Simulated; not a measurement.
# TmTaSe4: a trial structure relaxed

The task: take a trial cell of TmTaSe4 to zero force and stress.

Computed with an electronic-structure code (DFT PBE, scalar-relativistic, plane waves, PAW; 4f electrons in the core of a trivalent norm-conserving potential, unless a step's input says otherwise).

## 1. The system as given

Symmetry: F-43m, No. 216, cubic system. Conventional cell: a = 8.721 Å, b = 8.721 Å, c = 8.721 Å, α = 90.00°, β = 90.00°, γ = 90.00°. Tm (site symmetry -43m) is surrounded by 12 Se at 3.62 Å and 4 Ta at 3.78 Å. Ta (site symmetry -43m) has 12 Se at 3.61 Å and 4 Tm at 3.78 Å in its first shell of neighbours. Around Se (site symmetry 3m) lie 6 Se at 3.07 to 3.10 Å and 3 Ta at 3.61 Å and 3 Tm at 3.62 Å.

Coordinates:

```cif
data_structure
_symmetry_space_group_name_H-M 'P 1'
_symmetry_Int_Tables_number 1
_cell_length_a 6.1666
_cell_length_b 6.1666
_cell_length_c 6.1666
_cell_angle_alpha 60.000
_cell_angle_beta 60.000
_cell_angle_gamma 60.000
_cell_volume 165.81
loop_
_atom_site_label
_atom_site_type_symbol
_atom_site_fract_x
_atom_site_fract_y
_atom_site_fract_z
_atom_site_occupancy
Tm1 Tm 0.00000 0.00000 0.00000 1
Ta1 Ta 0.75000 0.75000 0.75000 1
Se1 Se 0.87309 0.37564 0.37564 1
Se2 Se 0.37564 0.37564 0.37564 1
Se3 Se 0.37564 0.87309 0.37564 1
Se4 Se 0.37564 0.37564 0.87309 1
```

A structure generator made this guess: species swapped into a database cell of CeYAl4 (F-43m, No. 216), with Ta on the Ce sites, Tm on the Y sites and Se on the Al sites. The dimensions are guesses.

## 2. Probe: one point on a coarse mesh

Input file input.yaml:

```yaml
crystal:
  lattice:
    - [0.0, 4.3604485, 4.3604485]
    - [4.3604485, 0.0, 4.3604485]
    - [4.3604485, 4.3604485, 0.0]
  atoms:
    - { symbol: Tm, position: [0.0, 0.0, 0.0] }
    - { symbol: Ta, position: [0.75, 0.75, 0.75] }
    - { symbol: Se, position: [0.87309197, 0.37563601, 0.37563601] }
    - { symbol: Se, position: [0.37563601, 0.37563601, 0.37563601] }
    - { symbol: Se, position: [0.37563601, 0.87309197, 0.37563601] }
    - { symbol: Se, position: [0.37563601, 0.37563601, 0.87309197] }
basis:
  ecutwfc: 690
kpoints:
  mp_grid: { grid: [4, 4, 4] }
hamiltonian:
  xc: pbe
  pseudopotentials:
    kind: paw
    paw: { Tm: "pseudopotentials/pbe/nc/lanthanide_3plus/Tm.nc.paw" }
scf:
  occupations: { method: gaussian, width: 0.1 }
  lower_state_search: "off"
output:
  forces: true
  stress: true
  eigenvalues: true
```

Launch:

```
$ dft run input.yaml --threads 1 --pin off --max-ram 2560MiB --backend cpu --events-out ev --progress --plain --runs-dir out
```

Standard output, shortened:

```text
[...]
SCF converged after 10 iterations
Free energy (F): -33051.144074 eV
[...]
E sigma→0 (E₀):  -33051.109423 eV
Entropy (-TS):   -0.069301 eV (-11.550 meV/atom)
Fermi energy:    8.976387 eV
[...]
--- Forces (eV/Å), atoms counted from 1 ---
  atom   1  Tm    -0.00000000     0.00000000     0.00000000
  atom   2  Ta     0.00000000    -0.00000000    -0.00000000
  atom   3  Se     0.15682477    -0.15682477    -0.15682477
  atom   4  Se     0.15682477     0.15682477     0.15682477
  atom   5  Se    -0.15682477     0.15682477    -0.15682477
  atom   6  Se    -0.15682477    -0.15682477     0.15682477
[...]
--- Stress (GPa, compression-positive) ---
      -10.902016      -0.000000       0.000000
       -0.000000     -10.902016      -0.000000
        0.000000      -0.000000     -10.902016
  P = ⅓ Tr σ = -10.9020 GPa (-109.020 kbar)
--- Band table (eV; the first three rows and the last of 8) ---
[...]
```

It took 13 s on 1 thread of Arm Neoverse V1, shared host; peak memory 0.5 GiB.

Read-out: pressure -10.9 GPa, largest force 0.27 eV/Å, gap on this mesh none (metal). A guess like this is first relaxed loosely on the coarse mesh.

## 3. Spin check on a coarse mesh

input.yaml: that of step 2 with these lines changed.

```diff
@@ -7,3 +7,3 @@
     - { symbol: Tm, position: [0.0, 0.0, 0.0] }
-    - { symbol: Ta, position: [0.75, 0.75, 0.75] }
+    - { symbol: Ta, position: [0.75, 0.75, 0.75], spin: 1.0 }
     - { symbol: Se, position: [0.87309197, 0.37563601, 0.37563601] }
@@ -28 +28,4 @@
   eigenvalues: true
+  populations: true
+magnetization:
+  spin_polarized: true
```

Launch:

```
$ dft run input.yaml --threads 1 --pin off --max-ram 2560MiB --backend cpu --events-out ev --progress --plain --runs-dir out
```

Standard output, shortened:

```text
[...]
SCF converged after 22 iterations
Magnetization: 3.6049 μB (45.8025 up, 42.1975 down)
Absolute magnetization: 3.8030 μB (∫|ρ↑−ρ↓|, with the PAW one-centre terms)
Spin contamination: 0.1636 ħ² per cell (⟨S²⟩ above its minimum at these occupations)
[...]
        0.000000      -0.000000      -9.730482
  P = ⅓ Tr σ = -9.7305 GPa (-97.305 kbar)
--- Band table (eV; the first three rows and the last of 16) ---
[...]
--- Löwdin populations: 6 sites ---
  site symbol       q [e]    m [muB]
     0     Tm     10.4305     0.4924
     1     Ta     12.5740     2.8866
     2     Se     16.1603     0.0247
     3     Se     16.1603     0.0247
     4     Se     16.1603     0.0247
     5     Se     16.1603     0.0247
  spilling = 0.004028 (of n_electrons = 88.000000)
```

Wall time 55 s (1 thread of Arm Neoverse V1, shared host); peak memory 0.65 GiB.

Site by site:

| atom | moment in the atom's sphere (μB) | Löwdin electrons |
| --- | --- | --- |
| Tm1 | 0.29 | 10.43 |
| Ta2 | 2.36 | 12.57 |
| Se3 | 0.03 | 16.16 |
| Se4 | 0.03 | 16.16 |
| Se5 | 0.03 | 16.16 |
| Se6 | 0.03 | 16.16 |

The Löwdin counts miss 0.35 of the 88 electrons, which the atomic orbitals do not span, so they are no charges.

The same cell is solved with trial moments on Ta. The largest site moment that stays is 2.36 μB and the cell's total 3.60 μB. The workflow keeps spin only above 0.25 μB on a site, so spin is kept from here on.

## 4. Coarse relaxation

input.yaml: that of step 3 with these lines changed.

```diff
@@ -31 +31,6 @@
   spin_polarized: true
+relax:
+  adjacent_minimum: "off"
+  f_tol: 0.04
+  max_steps: 70
+  cell: { stress_tol: 0.4 }
```

Launch:

```
$ dft run input.yaml --threads 1 --pin off --max-ram 2560MiB --backend cpu --events-out ev --progress --plain --runs-dir out
```

Standard output:

```text
Warning: RAYON_NUM_THREADS=1 ignored (pool sized by the plan → 1); use --threads N
Tm: read from a norm-conserving record beside PAW files; such a site has no one-centre terms, and under a hybrid no exact exchange with its core (scaled_semilocal), whatever hamiltonian.pseudopotentials.frozen_core_exchange says
Engine: dft, aarch64-unknown-linux-gnu
Pseudopotentials: kind: paw
Pseudopotential: Tm, nc, valence charge 11, recommended cutoff 680.284656 eV (normal), <dir>
Pseudopotential: Ta, paw, valence charge 13, recommended cutoff 420 eV (normal), Ta.paw
Pseudopotential: Se, paw, valence charge 16, recommended cutoff 420 eV (normal), Se.paw
Functional definition: PBE
  parameter kappa = 0.804
  parameter beta = 0.06672455060314922
  exchange = pbe_x(kappa = kappa, mu = beta*pi^2/3)
  correlation = pbe_c(beta = beta)
Crystal: 6 atoms, lattice volume = 165.815 Å³
Basis set: ecut = 690 eV, 6855 PW (Γ), exchange–correlation on 108×108×108 points (8 copies of the dense FFT grid, shifted against one another)
Bands: 54, of which v1, the nominal top of the filled ones, is band 44 counted from 1 (43 counted from 0)
Symmetry: 24 space group operations
Space group: F-43m (ITA 216), of the structure as read, at distance tolerance 5.5e-5 Å
Magnetic group: BNS 216.74 (UNI 1576), of the structure as read, at distance tolerance 5.5e-5 Å
k-points: 8 of 64 (time reversal used)
Non-local potential: Tm, projectors of the file, l = 0: 2, l = 1: 2, l = 2: 2, l = 3: 1
Non-local potential: Ta, projectors of the file, l = 0: 3, l = 1: 2, l = 2: 2, l = 3: 1
Non-local potential: Se, projectors of the file, l = 0: 2, l = 1: 2, l = 2: 3, l = 3: 1
PAW form: soft (Blöchl's): semilocal exchange-correlation on the pseudo side does not see the compensation charge
PAW one-centre angular grid: Ta, 590 points (default); XC on 64 Gauss nodes
PAW one-centre angular grid: Se, 590 points (default); XC on 64 Gauss nodes
Initial density: superposition of atomic densities (chi_scale 0.1, normalization cell, long waves kept (reshape's long-wave potential 0.01 eV rms))
Starting moments: Σ|m| = 1 μB on 1 of 6 sites
Initial wavefunctions: pseudopotential atomic-orbital guess
Functional: x = pbe(κ = 0.804, μ = 0.2195149727645171), c = pbe(β = 0.06672455060314922)
SCF iter   1: F=—  HF=-33061.672027 eV  |F-HF|=—  |Δ(HF+E_count)|=         —  Δρ=7.14e-2 (↑6.35e-2 ↓7.14e-2)  dr2=1.15e2  dr2_m=1.11e-1  M=0.805 μB ∫|m|=0.908 μB  β_m=0.30  ethr=3.10e-3  ⟨swp⟩=5.0  Hψ=2546  notcnv=0
preconditioner: auto → Kerker (q_TF=auto, 2.455 Å⁻¹)  [metal: Δε(μ)=0.060 eV  Ē_g=5.765 eV  σ=0.100 eV  W_gap=0.31  n_scr=50 (ndim 8)  ℏωp=16.3 eV  f_vac=0.000  D(μ)=5.20/eV (n_scr^D=26)]
spin=Collinear: Kerker preconditioning applied to the charge; magnetization (m = ρ↑ − ρ↓) channel mixes plain (no charge-response kernel on spin).
SCF iter   2: F=—  HF=-33053.107707 eV  |F-HF|=—  |Δ(HF+E_count)|=    8.56e0  Δρ=2.68e-2 (↑2.68e-2 ↓2.13e-2)  dr2=1.16e1  dr2_m=1.23e-1  M=0.500 μB ∫|m|=0.544 μB  β_m=0.30  ethr=3.10e-3  ⟨swp⟩=3.3  Hψ=1593  notcnv=0  defer=35
SCF iter   3: F=—  HF=-33051.940796 eV  |F-HF|=—  |Δ(HF+E_count)|=    1.17e0  Δρ=1.56e-2 (↑1.56e-2 ↓1.31e-2)  dr2=3.72e0  dr2_m=4.14e-2  M=0.800 μB ∫|m|=0.812 μB  β_m=0.30  ethr=3.10e-3  ⟨swp⟩=2.2  Hψ=1117  notcnv=0  defer=42
SCF iter   4: F=—  HF=-33051.261630 eV  |F-HF|=—  |Δ(HF+E_count)|=   6.79e-1  Δρ=6.68e-3 (↑6.68e-3 ↓6.23e-3)  dr2=2.62e-1  dr2_m=2.32e-2  M=1.241 μB ∫|m|=1.246 μB  β_m=1.00  ethr=3.10e-3  ⟨swp⟩=2.8  Hψ=1136  notcnv=0  defer=42
SCF iter   5: F=—  HF=-33051.282887 eV  |F-HF|=—  |Δ(HF+E_count)|=   2.13e-2  Δρ=6.45e-3 (↑5.97e-3 ↓6.45e-3)  dr2=9.85e-2  dr2_m=4.24e-2  M=1.961 μB ∫|m|=1.972 μB  β_m=1.00  ethr=2.98e-4  ⟨swp⟩=2.9  Hψ=1644  notcnv=0  defer=41
SCF iter   6: F=—  HF=-33051.366826 eV  |F-HF|=—  |Δ(HF+E_count)|=   8.39e-2  Δρ=6.15e-3 (↑6.15e-3 ↓3.97e-3)  dr2=6.43e-2  dr2_m=3.60e-2  M=2.586 μB ∫|m|=2.623 μB  β_m=1.00  ethr=1.12e-4  ⟨swp⟩=2.0  Hψ=1106  notcnv=0  defer=41
SCF iter   7: F=—  HF=-33051.420829 eV  |F-HF|=—  |Δ(HF+E_count)|=   5.40e-2  Δρ=3.81e-3 (↑3.81e-3 ↓2.17e-3)  dr2=3.02e-2  dr2_m=1.10e-2  M=2.854 μB ∫|m|=2.963 μB  β_m=1.00  ethr=7.31e-5  ⟨swp⟩=1.6  Hψ=1020  notcnv=0  defer=39
SCF iter   8: F=—  HF=-33051.447537 eV  |F-HF|=—  |Δ(HF+E_count)|=   2.67e-2  Δρ=2.36e-3 (↑2.36e-3 ↓1.88e-3)  dr2=8.45e-2  dr2_m=9.02e-4  M=2.918 μB ∫|m|=3.068 μB  β_m=1.00  ethr=3.44e-5  ⟨swp⟩=2.6  Hψ=1652  notcnv=0  defer=41
SCF iter   9: F=—  HF=-33051.445969 eV  |F-HF|=—  |Δ(HF+E_count)|=   1.57e-3  Δρ=1.62e-3 (↑6.99e-4 ↓1.62e-3)  dr2=8.95e-3  dr2_m=1.60e-3  M=3.021 μB ∫|m|=3.197 μB  β_m=1.00  ethr=3.44e-5  ⟨swp⟩=1.9  Hψ=942  notcnv=0  defer=41
SCF iter  10: F=—  HF=-33051.449977 eV  |F-HF|=—  |Δ(HF+E_count)|=   4.01e-3  Δρ=1.77e-3 (↑1.77e-3 ↓8.89e-4)  dr2=5.37e-3  dr2_m=2.53e-3  M=3.148 μB ∫|m|=3.345 μB  β_m=1.00  ethr=1.02e-5  ⟨swp⟩=2.0  Hψ=1077  notcnv=0  defer=41
SCF iter  11: F=—  HF=-33051.454142 eV  |F-HF|=—  |Δ(HF+E_count)|=   4.16e-3  Δρ=1.42e-3 (↑1.42e-3 ↓5.71e-4)  dr2=8.33e-3  dr2_m=1.07e-3  M=3.248 μB ∫|m|=3.456 μB  β_m=1.00  ethr=6.11e-6  ⟨swp⟩=1.8  Hψ=896  notcnv=0  defer=41
SCF iter  12: F=—  HF=-33051.463745 eV  |F-HF|=—  |Δ(HF+E_count)|=   9.60e-3  Δρ=3.32e-3 (↑3.32e-3 ↓1.13e-3)  dr2=7.41e-2  dr2_m=3.16e-3  M=3.394 μB ∫|m|=3.606 μB  β_m=1.00  ethr=6.11e-6  ⟨swp⟩=2.0  Hψ=1178  notcnv=0  defer=41
SCF iter  13: F=—  HF=-33051.460871 eV  |F-HF|=—  |Δ(HF+E_count)|=   2.87e-3  Δρ=1.84e-3 (↑1.84e-3 ↓1.21e-3)  dr2=3.73e-2  dr2_m=5.67e-4  M=3.466 μB ∫|m|=3.678 μB  β_m=1.00  ethr=6.11e-6  ⟨swp⟩=2.0  Hψ=1095  notcnv=0  defer=41
SCF iter  14: F=—  HF=-33051.458359 eV  |F-HF|=—  |Δ(HF+E_count)|=   2.51e-3  Δρ=7.51e-4 (↑3.91e-4 ↓7.51e-4)  dr2=4.74e-3  dr2_m=1.36e-4  M=3.491 μB ∫|m|=3.700 μB  β_m=0.30  ethr=6.11e-6  ⟨swp⟩=2.0  Hψ=1082  notcnv=0  defer=41
Mixer restart at iter 14: flushing history
spin-set hold released at iteration 14 (site moments contracting): the magnetisation degrees of freedom join the quasi-Newton model from the next iteration; the mixer history was flushed
SCF iter  15: F=—  HF=-33051.458410 eV  |F-HF|=—  |Δ(HF+E_count)|=   5.07e-5  Δρ=5.67e-4 (↑2.63e-4 ↓5.67e-4)  dr2=1.23e-3  dr2_m=2.00e-4  M=3.489 μB ∫|m|=3.695 μB  β_m=0.43  ethr=5.39e-6  ⟨swp⟩=1.8  Hψ=868  notcnv=0  defer=41
SCF iter  16: F=—  HF=-33051.458838 eV  |F-HF|=—  |Δ(HF+E_count)|=   4.28e-4  Δρ=3.29e-4 (↑2.07e-4 ↓3.29e-4)  dr2=4.13e-4  dr2_m=8.72e-5  M=3.498 μB ∫|m|=3.703 μB  β_m=0.71  ethr=1.40e-6  ⟨swp⟩=1.9  Hψ=929  notcnv=0  defer=41
SCF iter  17: F=—  HF=-33051.459231 eV  |F-HF|=—  |Δ(HF+E_count)|=   3.93e-4  Δρ=1.17e-4 (↑8.47e-5 ↓1.17e-4)  dr2=4.41e-5  dr2_m=1.25e-5  M=3.526 μB ∫|m|=3.727 μB  β_m=0.86  ethr=4.70e-7  ⟨swp⟩=2.0  Hψ=1004  notcnv=0  defer=41
SCF iter  18: F=—  HF=-33051.459305 eV  |F-HF|=—  |Δ(HF+E_count)|=   7.37e-5  Δρ=1.18e-4 (↑1.18e-4 ↓8.47e-5)  dr2=2.51e-5  dr2_m=1.33e-5  M=3.550 μB ∫|m|=3.749 μB  β_m=0.93  ethr=5.01e-8  ⟨swp⟩=3.4  Hψ=1800  notcnv=0  defer=47
SCF iter  19: F=—  HF=-33051.459393 eV  |F-HF|=—  |Δ(HF+E_count)|=   8.83e-5  Δρ=1.08e-4 (↑1.08e-4 ↓4.32e-5)  dr2=3.29e-5  dr2_m=7.68e-6  M=3.586 μB ∫|m|=3.782 μB  β_m=0.96  ethr=2.85e-8  ⟨swp⟩=2.7  Hψ=1535  notcnv=0  defer=47
SCF iter  20: F=—  HF=-33051.459405 eV  |F-HF|=—  |Δ(HF+E_count)|=   1.24e-5  Δρ=2.24e-5 (↑2.24e-5 ↓7.88e-6)  dr2=1.55e-6  dr2_m=3.00e-7  M=3.602 μB ∫|m|=3.798 μB  β_m=0.98  ethr=2.85e-8  ⟨swp⟩=2.6  Hψ=1557  notcnv=0  defer=47
iter 21 did not close the SCF: its close was put off for a magnetic moment that had not settled (scf_convergence_deferred on its scf_iter line)
SCF iter  21: F=-33051.459406 eV  HF=-33051.459406 eV  |F-HF|=4.59e-9  |Δ(HF+E_count)|=   5.61e-7  Δρ=4.46e-6 (↑4.46e-6 ↓2.07e-6)  dr2=3.64e-8  dr2_m=1.15e-8  M=3.604 μB ∫|m|=3.800 μB  β_m=0.99  ethr=1.14e-10  ⟨swp⟩=8.4  Hψ=3733  notcnv=0
SCF iter  22: F=-33051.459406 eV  HF=-33051.459406 eV  |F-HF|=7.20e-10  |Δ(HF+E_count)|=   5.30e-8  Δρ=5.62e-7 (↑5.62e-7 ↓3.37e-7)  dr2=6.77e-10  dr2_m=9.51e-11  M=3.605 μB ∫|m|=3.801 μB  ethr=4.14e-11  ⟨swp⟩=2.0  Hψ=2676  notcnv=0
SCF 1 converged in 22 iterations: F = -33051.459406 eV  dr2 = 6.77e-10
relax step   1: F+E_penalty+E_count = -33051.45940582 eV  Δ(F+E_penalty+E_count) = +0.000e0 eV  max|allowed force component| = 6.654e-3 eV/Å  Δτ_max = 0.0000 Å  P = -9.730 GPa  Ω = 165.815 Å³  (22 SCF iters, dr2 threshold 1.00e-7 eV, accepted)
[... 19 lines left out ...]
relax step   2: F+E_penalty+E_count = -33052.61602521 eV  Δ(F+E_penalty+E_count) = -1.157e0 eV  max|allowed force component| = 2.008e-2 eV/Å  Δτ_max = 0.0009 Å  P = -5.384 GPa  Ω = 142.727 Å³  energy of the carried Pulay correction = +8.837e-3 eV  (9 SCF iters, dr2 threshold 6.00e-7 eV, accepted)
[... 19 lines left out ...]
relax step   3: F+E_penalty+E_count = -33052.77631137 eV  Δ(F+E_penalty+E_count) = -1.603e-1 eV  max|allowed force component| = 5.322e-2 eV/Å  Δτ_max = 0.0088 Å  P = +4.249 GPa  Ω = 121.821 Å³  energy of the carried Pulay correction = +1.807e-2 eV  (12 SCF iters, dr2 threshold 6.00e-7 eV, accepted)
[... 15 lines left out ...]
relax step   4: F+E_penalty+E_count = -33052.86534436 eV  Δ(F+E_penalty+E_count) = -8.903e-2 eV  max|allowed force component| = 1.996e-2 eV/Å  Δτ_max = 0.0079 Å  P = -0.514 GPa  Ω = 130.223 Å³  energy of the carried Pulay correction = +1.420e-2 eV  (9 SCF iters, dr2 threshold 6.00e-7 eV, accepted)
[... 16 lines left out ...]
relax step   5: F+E_penalty+E_count = -33052.86762686 eV  Δ(F+E_penalty+E_count) = -2.282e-3 eV  max|allowed force component| = 2.511e-3 eV/Å  Δτ_max = 0.0027 Å  P = -0.055 GPa  Ω = 129.270 Å³  energy of the carried Pulay correction = +1.463e-2 eV  (8 SCF iters, dr2 threshold 6.00e-7 eV, accepted)
[... 10 lines left out ...]
relax step   6: F+E_penalty+E_count = -33052.86282782 eV  Δ(F+E_penalty+E_count) = +4.799e-3 eV  max|allowed force component| = 2.477e-3 eV/Å  Δτ_max = 0.0000 Å  P = -0.123 GPa  Ω = 129.270 Å³  stress off target by 1.23e-1 GPa  SCF on the basis re-selected at this cell (its energy is not comparable with the rows above)  (4 SCF iters)
basis re-selected at this cell: Δ(F+E_penalty+E_count) = +4.799e-3 eV, ΔP = -0.068 GPa vs the last step (what re-selecting the basis moved, of the pressure what is left beyond the Pulay correction that the steps carried, after the strain that the cell walked since its last selection, with what the two solves' SCF thresholds leave and, on support functions, any second-order correction that the steps lacked; it is no measure of the basis error at this ecutwfc). The dense FFT grid was sized anew with the basis: this SCF ran on 50×50×50 points, the steps before it on 54×54×54, so part of this shift can come from that change (see relax.cell in the input reference). This SCF's stress stands 1.23e-1 GPa from its target on what of the cell is left free (relax.cell.stress_tol is 4.00e-1 GPa) and its largest allowed force component is 2.48e-3 eV/Å (relax.f_tol is 4.00e-2 eV/Å): within both
SCF converged after 4 iterations
Magnetization: 2.2034 μB (45.1017 up, 42.8983 down)
Absolute magnetization: 2.2875 μB (∫|ρ↑−ρ↓|, with the PAW one-centre terms)
Spin contamination: 0.0770 ħ² per cell (⟨S²⟩ above its minimum at these occupations)
Per-site moments (μB) at R_I (Å): [(0.17211346563593533, 1.3734410073374146), (1.3039658318449177, 1.3718127134810454), (0.02915735274132671, 1.1629361124281057), (0.029157352741326508, 1.162936112428106), (0.02915735274132673, 1.1629361124281057), (0.029157352741326786, 1.162936112428106)]
Free energy (F): -33052.862828 eV
Harris-Foulkes:  -33052.862828 eV  (|F-HF|=1.61e-9)
Internal energy: -33052.830999 eV  (E = F + TS)
E sigma→0 (E₀):  -33052.846914 eV
Entropy (-TS):   -0.031828 eV (-5.305 meV/atom)
Fermi energy:    12.843242 eV
--- Per-component energies (eV) ---
  E_band       = -1625.401686
  E_kinetic    = 1143.429848
  E_local      = -10278.820601  (includes V_loc(G=0)·N_el)
  E_nonlocal   = -2380.480402
  E_hartree    = 4968.627412
  E_xc         = -949.815179
  E_vxc        = -804.404501  (∫ρ·V_xc dr)
  E_paw        = -16043.916286  (= ΣΔE_a)
  E_vpaw       = 757.620925  (= ΣTr[D̂ρ^β])
  E_aug_tail   = -0.000242  (compensation charges beyond the density's cutoff)
  E_ewald      = -9511.855548
  E_smearing   = -0.031828  (= −TS)
  E_closure    = 0.000000  (closes the sum)
  Σ components = -33052.862828   (vs F -33052.862828, Δ=0.00e0)
--- Forces (eV/Å), atoms counted from 1 ---
  atom   1  Tm    -0.00000000    -0.00000000     0.00000000
  atom   2  Ta     0.00000000     0.00000000    -0.00000000
  atom   3  Se    -0.00247696     0.00247696     0.00247696
  atom   4  Se    -0.00247696    -0.00247696    -0.00247696
  atom   5  Se     0.00247696    -0.00247696     0.00247696
  atom   6  Se     0.00247696     0.00247696    -0.00247696
  max |Σ_I F_I| component: 2.39e-17 eV/Å
--- Stress (GPa, compression-positive) ---
       -0.123296       0.000000       0.000000
        0.000000      -0.123296      -0.000000
        0.000000      -0.000000      -0.123296
  P = ⅓ Tr σ = -0.1233 GPa (-1.233 kbar)
--- Band table (eV; the first three rows and the last of 16) ---
  k-point 0 ↑: bands = ["-56.3984", "-40.6787", "-35.9783", "-35.9608", "-35.9608", "-35.9608", "-35.9456", "-35.9456", "-35.9398", "-35.9398", "-35.9398", "-35.9226", "-35.9226", "-35.9226", "-35.8586", "-35.8586", "-35.8586", "-35.8562", "-35.8562", "-35.8520", "-35.8520", "-35.8520", "-22.9052", "-22.9052", "-22.9052", "-13.4204", "-13.4204", "-13.4204", "-3.6635", "0.1943", "0.1943", "0.1943", "4.4084", "6.5926", "6.5926", "6.5926", "7.5590", "7.5590", "9.9092", "12.2284", "12.2284", "12.2284", "13.6704", "13.6704", "13.6704", "13.9390", "13.9390", "14.5288", "14.5288", "14.5288", "15.3944", "15.3944", "15.3944", "16.5613"]
[... 3 lines left out ...]
--- Relaxed structure (5 steps of the walk, 5 accepted, 1 SCFs on fresh bases) ---
  F+E_penalty+E_count = -33052.86282782 eV   max|allowed force component| = 2.477e-3 eV/Å   (the final SCF, on the basis selected at the relaxed cell)
  cell:  # Å, volume = 129.2704 Å³
    - [-1.1591971374837469e-32, 4.013190212623452, 4.013190212623452]
    - [4.013190212623452, 4.1909434970566226e-33, 4.013190212623452]
    - [4.013190212623452, 4.013190212623452, -8.012472521728317e-33]
  atoms:
    - { symbol: Tm, position: [1.781953294363985e-19, 7.873747114631382e-20, -2.1549202629517953e-19] }
    - { symbol: Ta, position: [0.75, 0.75, 0.75] }
    - { symbol: Se, position: [0.8725533089261666, 0.37581556369127794, 0.375815563691278] }
    - { symbol: Se, position: [0.37581556369127794, 0.37581556369127794, 0.37581556369127794] }
    - { symbol: Se, position: [0.37581556369127794, 0.8725533089261666, 0.375815563691278] }
    - { symbol: Se, position: [0.37581556369127794, 0.37581556369127794, 0.8725533089261666] }
--- Löwdin populations: 6 sites ---
  site symbol       q [e]    m [muB]
     0     Tm     10.7528     0.3098
     1     Ta     12.6778     1.6717
     2     Se     16.0269     0.0300
     3     Se     16.0269     0.0300
     4     Se     16.0269     0.0300
     5     Se     16.0269     0.0300
  spilling = 0.005247 (of n_electrons = 88.000000)
```

Run time: 3.6 min. Hardware: 1 thread of Arm Neoverse V1, shared host; peak memory 0.68 GiB.

Step by step:

| step | energy from step 1 (eV/cell) | largest force component (eV/Å) | pressure (GPa) | volume (Å³) |
| --- | --- | --- | --- | --- |
| 1 | 0.0000 | 0.0067 | -9.73 | 165.81 |
| 2 | -1.1566 | 0.0201 | -5.38 | 142.73 |
| 3 | -1.3169 | 0.0532 | 4.25 | 121.82 |
| 4 | -1.4059 | 0.0200 | -0.51 | 130.22 |
| 5 | -1.4082 | 0.0025 | -0.06 | 129.27 |
| 6 | -1.4034 | 0.0025 | -0.12 | 129.27 |

Step 1 is the start. Step 6 repeats the geometry before it on a plane-wave basis chosen anew for that cell, so its energy need not be comparable with the rows above.

Lengths and angles in the start's conventional setting:

|  | before | after | change |
| --- | --- | --- | --- |
| a (Å) | 8.721 | 8.026 | -8.0 % |
| b (Å) | 8.721 | 8.026 | -8.0 % |
| c (Å) | 8.721 | 8.026 | -8.0 % |
| volume (Å³/atom) | 27.64 | 21.55 | -22.0 % |
| shortest distance (Å) | 3.068 | 2.819 | -8.1 % |
| space group (0.01 Å) | F-43m | F-43m | same |

Forces and stress were held to the start's 24 operations: a distortion of lower symmetry was not tested.

By site:

| atom | moment in the atom's sphere (μB) | Löwdin electrons |
| --- | --- | --- |
| Tm1 | 0.17 | 10.75 |
| Ta2 | 1.30 | 12.68 |
| Se3 | 0.03 | 16.03 |
| Se4 | 0.03 | 16.03 |
| Se5 | 0.03 | 16.03 |
| Se6 | 0.03 | 16.03 |

The Löwdin counts miss 0.46 of the 88 electrons, which the atomic orbitals do not span, so they are no charges.

(Continued in part 2 of 2.)
